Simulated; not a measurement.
**C2H9GaOS: inputs that go wrong**

3 inputs were typed for C2H9GaOS. Each is run as it stands; the log then has to tell whether the result can be used.

Method: the settings change from run to run; program: unnamed code, Gaussian basis.

## Step 1: The molecule

The structure was relaxed beforehand with PBE0-D4 in a triple-zeta def2 set.

14 atoms, charge 0, spin multiplicity 1.

Atoms are counted from 1 here; the program's logs count them from 0.

Bond lengths: C1–Ga2 1.972 Å, C1–H6 1.093 Å, C1–H7 1.093 Å, C1–H8 1.092 Å, Ga2–C3 1.965 Å, Ga2–O4 2.217 Å, Ga2–S5 2.283 Å, C3–H9 1.092 Å, C3–H10 1.092 Å, C3–H11 1.093 Å, O4–H12 0.963 Å, O4–H13 0.974 Å, S5–H14 1.343 Å. Angles: Ga2–C1–H6 111.4°, Ga2–C1–H7 110.0°, Ga2–C1–H8 111.7°, H6–C1–H7 107.4°, H6–C1–H8 108.7°, H7–C1–H8 107.4°, C1–Ga2–C3 127.9°, C1–Ga2–O4 98.9°, C1–Ga2–S5 112.5°, C3–Ga2–O4 101.4°, C3–Ga2–S5 115.9°, O4–Ga2–S5 87.6°, Ga2–C3–H9 110.8°, Ga2–C3–H10 111.1°, Ga2–C3–H11 110.4°, H9–C3–H10 108.4°, H9–C3–H11 108.0°, H10–C3–H11 108.0° and more.

## Step 2: Try 1

File in.yaml:

```yaml
crystal:
  periodic: [false, false, false]
  atoms:
    - {symbol: C, position_ang: [-1.952683, 0.399366, 0.180164]}
    - {symbol: Ga, position_ang: [-0.013079, 0.272953, -0.153224]}
    - {symbol: C, position_ang: [1.451818, 0.895744, 0.999349]}
    - {symbol: O, position_ang: [0.216469, -1.927173, -0.001661]}
    - {symbol: S, position_ang: [0.480516, 0.075748, -2.373130]}
    - {symbol: H, position_ang: [-2.211053, 0.034423, 1.177649]}
    - {symbol: H, position_ang: [-2.275883, 1.441545, 0.120373]}
    - {symbol: H, position_ang: [-2.527535, -0.163690, -0.558584]}
    - {symbol: H, position_ang: [2.382708, 0.380575, 0.755173]}
    - {symbol: H, position_ang: [1.226134, 0.719191, 2.053160]}
    - {symbol: H, position_ang: [1.612998, 1.967807, 0.863225]}
    - {symbol: H, position_ang: [-0.620514, -2.381579, 0.141645]}
    - {symbol: H, position_ang: [0.415463, -2.006238, -0.951579]}
    - {symbol: H, position_ang: [1.801739, 0.262131, -2.223763]}
basis:
  gaussian: {orbitals: pcseg-2, nuclear_model: gaussian}
magnetization: {spin_polarized: true, initial_magnetization: 8}
hamiltonian: {xc: {name: RPBE}, dispersion: d4}
scf: {lower_state_search: off}
```

Started as:

```
$ dft run in.yaml --threads 4 --pin off --events-out ev --progress --plain --max-ram 11315MiB
```

What it wrote:

```text
Functional definition: RPBE
  name "RPBE"
  cite "Hammer, Hansen & Nørskov, Phys. Rev. B 59, 7413 (1999) doi:10.1103/PhysRevB.59.7413"
  cite "Perdew, Burke & Ernzerhof, Phys. Rev. Lett. 77, 3865 (1996) doi:10.1103/PhysRevLett.77.3865"
  parameter kappa = 0.804
  parameter beta = 0.06672455060314922
  exchange = rpbe_x(kappa = kappa, mu = beta*pi^2/3)
  correlation = pbe_c(beta = beta)
these checks for a lower state are left out or cut short: stability, starts, cluster_reference, orbital_swaps, neighbouring_geometries, increment
1570 factors; their error is unknown
mean field evaluation 1: about -67426.9981 eV, gradient 7.5e1 eV
mean field evaluation 2: about -67036.9636 eV, gradient 2.5e2 eV
mean field evaluation 4: about -67402.0843 eV, gradient 7.6e1 eV
mean field evaluation 8: about -67457.5951 eV, gradient 1.0e1 eV
mean field evaluation 16: about -67458.1356 eV, gradient 4.3e-2 eV
mean field evaluation 32: about -67458.1356 eV, gradient 2.0e-5 eV
mean field -67458.13560246 eV, -2479.0407586237 hartree, gradient 4.6e-6 eV, S^2 20.009058; 0 other end points of the search recorded, 0 dependent functions left out
reference -67458.13566794 eV, -2479.0407610303 hartree; 42, 34 occupied and 251, 259 virtual orbitals, 1570 factors
Total energy: -67459.13303145 eV, -2479.0774134631 hartree
Checks for a lower state left out: stability, starts, cluster_reference, orbital_swaps, neighbouring_geometries, increment
```

It took 7.5 s on 4 threads of Arm Neoverse V1, shared host; peak memory 0.69 GiB.

**Diagnosis.** It ended without an error, which proves nothing about the input. The spin is set far too high for this molecule. It asks for 8 unpaired electrons; the ground state has 0. Its energy belongs to an excited spin state, not the ground state. Fix: set initial_magnetization back to that of the ground state.

## Step 3: Try 2

File in.yaml:

```yaml
crystal:
  periodic: [false, false, false]
  atoms:
    - {symbol: C, position_ang: [-1.171610, 0.239619, 0.108098]}
    - {symbol: Ga, position_ang: [-0.009155, 0.163772, -0.091934]}
    - {symbol: C, position_ang: [0.871091, 0.537446, 0.599610]}
    - {symbol: O, position_ang: [0.151529, -1.349021, -0.000996]}
    - {symbol: S, position_ang: [0.288309, 0.045449, -1.661191]}
    - {symbol: H, position_ang: [-1.547737, 0.020654, 0.706589]}
    - {symbol: H, position_ang: [-1.593118, 1.009081, 0.072224]}
    - {symbol: H, position_ang: [-1.769274, -0.114583, -0.335151]}
    - {symbol: H, position_ang: [1.667896, 0.266402, 0.453104]}
    - {symbol: H, position_ang: [0.735681, 0.503434, 1.437212]}
    - {symbol: H, position_ang: [0.967799, 1.377465, 0.604258]}
    - {symbol: H, position_ang: [-0.372308, -1.428947, 0.084987]}
    - {symbol: H, position_ang: [0.249278, -1.404367, -0.666105]}
    - {symbol: H, position_ang: [1.261217, 0.157278, -1.556634]}
basis:
  gaussian: {orbitals: def2-mTZVP}
hamiltonian: {xc: {name: wPBEh}}
```

The command is unchanged.

What it wrote, shortened:

```text
Functional definition: wPBEh
  name "wPBEh"
  cite "Heyd, Scuseria & Ernzerhof, J. Chem. Phys. 118, 8207 (2003) doi:10.1063/1.1564060"
  cite "Krukau, Vydrov, Izmaylov & Scuseria, J. Chem. Phys. 125, 224106 (2006) doi:10.1063/1.2404663"
  cite "Heyd & Scuseria, J. Chem. Phys. 120, 7274 (2004) doi:10.1063/1.1668634"
  cite "Ernzerhof & Perdew, J. Chem. Phys. 109, 3313 (1998) doi:10.1063/1.476928"
  cite "Perdew, Burke & Ernzerhof, Phys. Rev. Lett. 77, 3865 (1996) doi:10.1103/PhysRevLett.77.3865"
  parent pbe
[...]
1559 factors; their error is unknown
123 factors; integrals over basis functions are off by at most 2.5e-7 eV
[...]
mean field -67376.81228168 eV, -2476.0521817080 hartree, gradient 1.6e-5 eV, S^2 0.000000; 0 other end points of the search recorded, 0 dependent functions left out
reference -67376.81232070 eV, -2476.0521831419 hartree; 38, 38 occupied and 109, 109 virtual orbitals, 1559 factors
Total energy: -67376.81232070 eV, -2476.0521831419 hartree
```

It took 4.3 s on 4 threads of Arm Neoverse V1, shared host; peak memory 0.69 GiB.

**Diagnosis.** It ended without an error, which proves nothing about the input. The geometry is squeezed well below its size. The shortest distance is 0.54 Å (O4–H12), against 0.96 Å in the relaxed molecule. Its energy is no property of the relaxed molecule. Fix: use the relaxed coordinates.

## Step 4: Try 3

File in.yaml:

```yaml
crystal:
  periodic: [false, false, false]
  atoms:
    - {symbol: C, position_ang: [-1.986966, 0.391583, 0.105835]}
    - {symbol: Ga, position_ang: [0.024160, 0.253178, -0.165405]}
    - {symbol: C, position_ang: [1.420264, 0.911071, 1.021492]}
    - {symbol: O, position_ang: [0.197730, -1.933861, 0.017084]}
    - {symbol: S, position_ang: [0.486208, 0.120895, -2.379856]}
    - {symbol: H, position_ang: [-2.146893, 0.032721, 1.217229]}
    - {symbol: H, position_ang: [-2.309805, 1.440750, 0.109380]}
    - {symbol: H, position_ang: [-2.469947, -0.130649, -0.529158]}
    - {symbol: H, position_ang: [2.411187, 0.377142, 0.757638]}
    - {symbol: H, position_ang: [1.241393, 0.744572, 2.083760]}
    - {symbol: H, position_ang: [1.590512, 2.017109, 0.872764]}
    - {symbol: H, position_ang: [-0.606260, -2.380671, 0.126002]}
    - {symbol: H, position_ang: [0.427095, -2.056600, -0.911364]}
    - {symbol: H, position_ang: [1.817123, 0.290489, -2.263678]}
basis:
  gaussian: {orbitals: cc-pVTZ, final_grid: {core_spheres: 1, valence_spheres: 1, degree: 1}}
hamiltonian: {xc: {name: wB97M-V}}
```

The command is unchanged.

What it wrote:

```text
Functional definition: wB97M-V
  name "wB97M-V"
  cite "Mardirossian & Head-Gordon, J. Chem. Phys. 144, 214110 (2016) doi:10.1063/1.4952647"
  cite "Becke, J. Chem. Phys. 107, 8554 (1997) doi:10.1063/1.475007"
  cite "Vydrov & Van Voorhis, J. Chem. Phys. 133, 244103 (2010) doi:10.1063/1.3521275"
  # Of w^i u^j: cxij and so on, Table III.
  parameter omega = 0.3/bohr
  parameter cx = 0.15
  parameter cx01 = 1.007
  parameter cx10 = 0.259
  parameter css00 = 0.443
  parameter css04 = -1.437
  parameter css10 = -4.535
  parameter css20 = -3.390
  parameter css43 = 4.278
  parameter cos00 = 1.000
  parameter cos10 = 1.358
  parameter cos20 = 2.924
  parameter cos21 = -8.812
  parameter cos60 = -1.390
  parameter cos61 = 9.142
  parameter b = 6.0
  parameter c = 0.01
  gx(w, u) = 1 - cx + cx01*u + cx10*w
  gss(w, u) = css00 + css04*u^4 + css10*w + css20*w^2 + css43*w^4*u^3
  gos(w, u) = cos00 + cos10*w + (cos20 + cos21*u)*w^2 + (cos60 + cos61*u)*w^6
  exchange = spin_sum(e_x_unif_sr(omega)*gx(b97_w, b97_u_x)) + cx*exact_x_sr(omega) + exact_x_lr(omega)
  correlation = spin_sum(e_c_pw_mod_same_spin*gss(b97_w, b97_u_same))
      + integral(e_c_pw_mod_opposite_spin*gos(b97_w_opposite, b97_u_opposite)) + vv10(b, c)
1690 factors; their error is unknown
421 factors; integrals over basis functions are off by at most 9.6e-6 eV
mean field evaluation 1: about -67471.4048 eV, gradient 6.6e1 eV
mean field evaluation 2: about -67474.0051 eV, gradient 5.8e1 eV
mean field evaluation 4: about -67479.9652 eV, gradient 2.1e0 eV
mean field evaluation 8: about -67338.4828 eV, gradient 3.6e2 eV
mean field evaluation 16: about -67625.5241 eV, gradient 1.2e1 eV
Error: SIGTERM received: run cancelled behind 27 evaluations of the mean field
```

Run time: 91 s. Hardware: 4 threads of Arm Neoverse V1, shared host.

**Diagnosis.** The run was stopped at its time limit, after 27 evaluations of the mean field. It gives no final result. Look at the input: basis.gaussian.final_grid.core_spheres is 1; basis.gaussian.final_grid.valence_spheres is 1; basis.gaussian.final_grid.degree is 1. The integration grid is far too coarse, so the exchange-correlation terms carry numerical noise. Fix: use a finer grid. Its coordinates are also moved off the relaxed structure.

## Step 5: How the tries ended

```tsv
try	level	ended	cause	time
1	RPBE/pcseg-2	converged	the spin is set far too high for this molecule	7.5 s
2	wPBEh/def2-mTZVP	converged	the geometry is squeezed well below its size	4.3 s
3	wB97M-V/cc-pVTZ	timeout	the time limit	91 s
```

2 converged, 1 timeout. The dangerous case is the input that converges on a wrong geometry, charge, spin, basis or grid: often only a look at the input shows it.
